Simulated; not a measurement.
# Cd2Se: what a guessed cell relaxes into, part 3 of 3

Where does this trial cell of Cd2Se go when cell and atoms are let free?

DFT PBE, scalar-relativistic, plane waves, PAW. Earlier steps stand in the parts before.

### 4 Relaxation repeated from the relaxed cell

File input.yaml:

```yaml
crystal:
  lattice:
    - [0.0, 4.1173336695, 4.1173336695]
    - [4.1173336695, 0.0, 4.1173336695]
    - [4.1173336695, 4.1173336695, 0.0]
  atoms:
    - { symbol: Cd, position: [0.625, 0.625, 0.625] }
    - { symbol: Cd, position: [0.125, 0.625, 0.625] }
    - { symbol: Cd, position: [0.625, 0.125, 0.625] }
    - { symbol: Cd, position: [0.625, 0.625, 0.125] }
    - { symbol: Se, position: [0.0, 0.0, 0.0] }
    - { symbol: Se, position: [0.25, 0.25, 0.25] }
basis:
  ecutwfc: 420
kpoints:
  mp_grid: { grid: [8, 8, 8] }
hamiltonian:
  xc: pbe
scf:
  occupations: { method: gaussian, width: 0.1 }
output:
  forces: true
  stress: true
  eigenvalues: true
relax:
  adjacent_minimum: "off"
  f_tol: 0.01
  max_steps: 80
  cell: { stress_tol: 0.05 }
```

Launch:

```sh
dft run input.yaml --threads 1 --pin off --max-ram 2560MiB --backend cpu --events-out ev --progress --plain --runs-dir out
```

Log, shortened:

```text
Warning: RAYON_NUM_THREADS=1 ignored (pool sized by the plan → 1); use --threads N
[...]
Pseudopotentials: kind: paw
Pseudopotential: Cd, paw, valence charge 20, recommended cutoff 420 eV (normal), Cd.paw
Pseudopotential: Se, paw, valence charge 16, recommended cutoff 420 eV (normal), Se.paw
Functional definition: PBE
[...]
Crystal: 6 atoms, lattice volume = 139.598 Å³
[...]
  cell:  # Å, volume = 139.5977 Å³
    - [0.0, 4.1173336695, 4.1173336695]
    - [4.1173336695, 0.0, 4.1173336695]
    - [4.1173336695, 4.1173336695, 0.0]
  atoms:
    - { symbol: Cd, position: [0.625, 0.625, 0.625] }
    - { symbol: Cd, position: [0.125, 0.625, 0.625] }
    - { symbol: Cd, position: [0.625, 0.125, 0.625] }
    - { symbol: Cd, position: [0.625, 0.625, 0.125] }
    - { symbol: Se, position: [0.0, 0.0, 0.0] }
    - { symbol: Se, position: [0.25, 0.25, 0.25] }
```

It took 34 s on 1 thread of Arm Neoverse V2, shared host; peak memory 0.51 GiB.

The steps of the relaxation:

| step | energy from step 1 (eV/cell) | largest force component (eV/Å) | pressure (GPa) | volume (Å³) |
| --- | --- | --- | --- | --- |
| 1 | 0.0000 | 0.0000 | -0.04 | 139.60 |
| 2 | 0.0000 | 0.0000 | -0.04 | 139.60 |

Step 1 is the start. Step 2 repeats the geometry before it on a plane-wave basis chosen anew for that cell, so its energy need not be comparable with the rows above.

Lengths and angles in the start's conventional setting:

|  | before | after | change |
| --- | --- | --- | --- |
| a (Å) | 8.235 | 8.235 | 0.0 % |
| b (Å) | 8.235 | 8.235 | 0.0 % |
| c (Å) | 8.235 | 8.235 | 0.0 % |
| volume (Å³/atom) | 23.27 | 23.27 | 0.0 % |
| shortest distance (Å) | 2.911 | 2.911 | 0.0 % |
| space group (0.01 Å) | Fd-3m | Fd-3m | same |

Forces and stress were held to the start's 48 operations: a distortion of lower symmetry was not tested.

### 5 A run with other settings

input.yaml: that of step 4 with these lines changed.

```diff
@@ -19,11 +19,7 @@
 scf:
-  occupations: { method: gaussian, width: 0.1 }
+  occupations: { method: gaussian, width: 5.0 }
+  max_iter: 80
 output:
   forces: true
+  eigenvalues: true
   stress: true
-  eigenvalues: true
-relax:
-  adjacent_minimum: "off"
-  f_tol: 0.01
-  max_steps: 80
-  cell: { stress_tol: 0.05 }
```

Launch:

```sh
dft run input.yaml --threads 1 --pin off --max-ram 2560MiB --backend cpu --events-out ev --progress --plain --runs-dir out
```

Log, shortened:

```text
Warning: RAYON_NUM_THREADS=1 ignored (pool sized by the plan → 1); use --threads N
band count auto-derived: 120 (N_el = 112.0; filled up to band 56; 68 by the electrons, moments and atoms)
[...]
Pseudopotentials: kind: paw
Pseudopotential: Cd, paw, valence charge 20, recommended cutoff 420 eV (normal), Cd.paw
Pseudopotential: Se, paw, valence charge 16, recommended cutoff 420 eV (normal), Se.paw
Functional definition: PBE
[...]
  atom   3  Cd     0.00000000     0.00000000     0.00000000
  atom   4  Cd     0.00000000    -0.00000000     0.00000000
  atom   5  Se     0.00000000     0.00000000    -0.00000000
  atom   6  Se     0.00000000    -0.00000000     0.00000000
[...]
--- Stress (GPa, compression-positive) ---
       14.799567      -0.000000       0.000000
        0.000000      14.799567      -0.000000
       -0.000000       0.000000      14.799567
  P = ⅓ Tr σ = 14.7996 GPa (147.996 kbar)
--- Band table (eV; the first three rows and the last of 29) ---
[...]
```

Wall time 29 s (1 thread of Arm Neoverse V2, shared host); peak memory 0.63 GiB.

### 6 A look at that input

This run ends as converged. That alone doesn't make the input a sound one.

Look at the input: scf.occupations.width is 5.0. The width is far wider than usual, so occupations near the Fermi level are blurred and the entropy term grows.

The way back: set scf.occupations.width to 0.1.

```
    run     ending         energy change  pressure (GPa)  gap (eV)  force (eV/Å)  cycles  time
 step 4  converged                     0             0.0      0.00          0.00       -  34 s
altered  converged  +12.8 meV/atom (σ→0)            14.8      0.65          0.00       9  29 s
```

Changing the smearing moves the energy by +12.8 meV/atom (σ→0 values), and the pressure goes from 0.0 to 14.8 GPa and a gap of 0.65 eV opens on the mesh.

### 7 Outcome

What follows sums up all 3 parts. Changes of volume or cell count from the first structure of part 1.

| quantity | value |
| --- | --- |
| symmetry at the end (tolerance 0.05 Å) | space group Fd-3m (No. 227) |
| conventional cell | a = 8.235 Å, b = 8.235 Å, c = 8.235 Å, α = 90.00°, β = 90.00°, γ = 90.00° |
| volume | 23.27 Å³/atom |
| energy over the elements | +0.14 eV/atom |
| gap on the mesh | none (metal) |

What this shows: The space group Fd-3m (No. 227) is kept, and the volume per atom shrinks by 6.9 % from the first guess. With a positive formation energy it can't be a ground state. No finished test with a distortion of lower symmetry is shown, so the end may be a saddle point. The final runs have no spin polarisation, so no magnetic state was tried and one may lie lower.
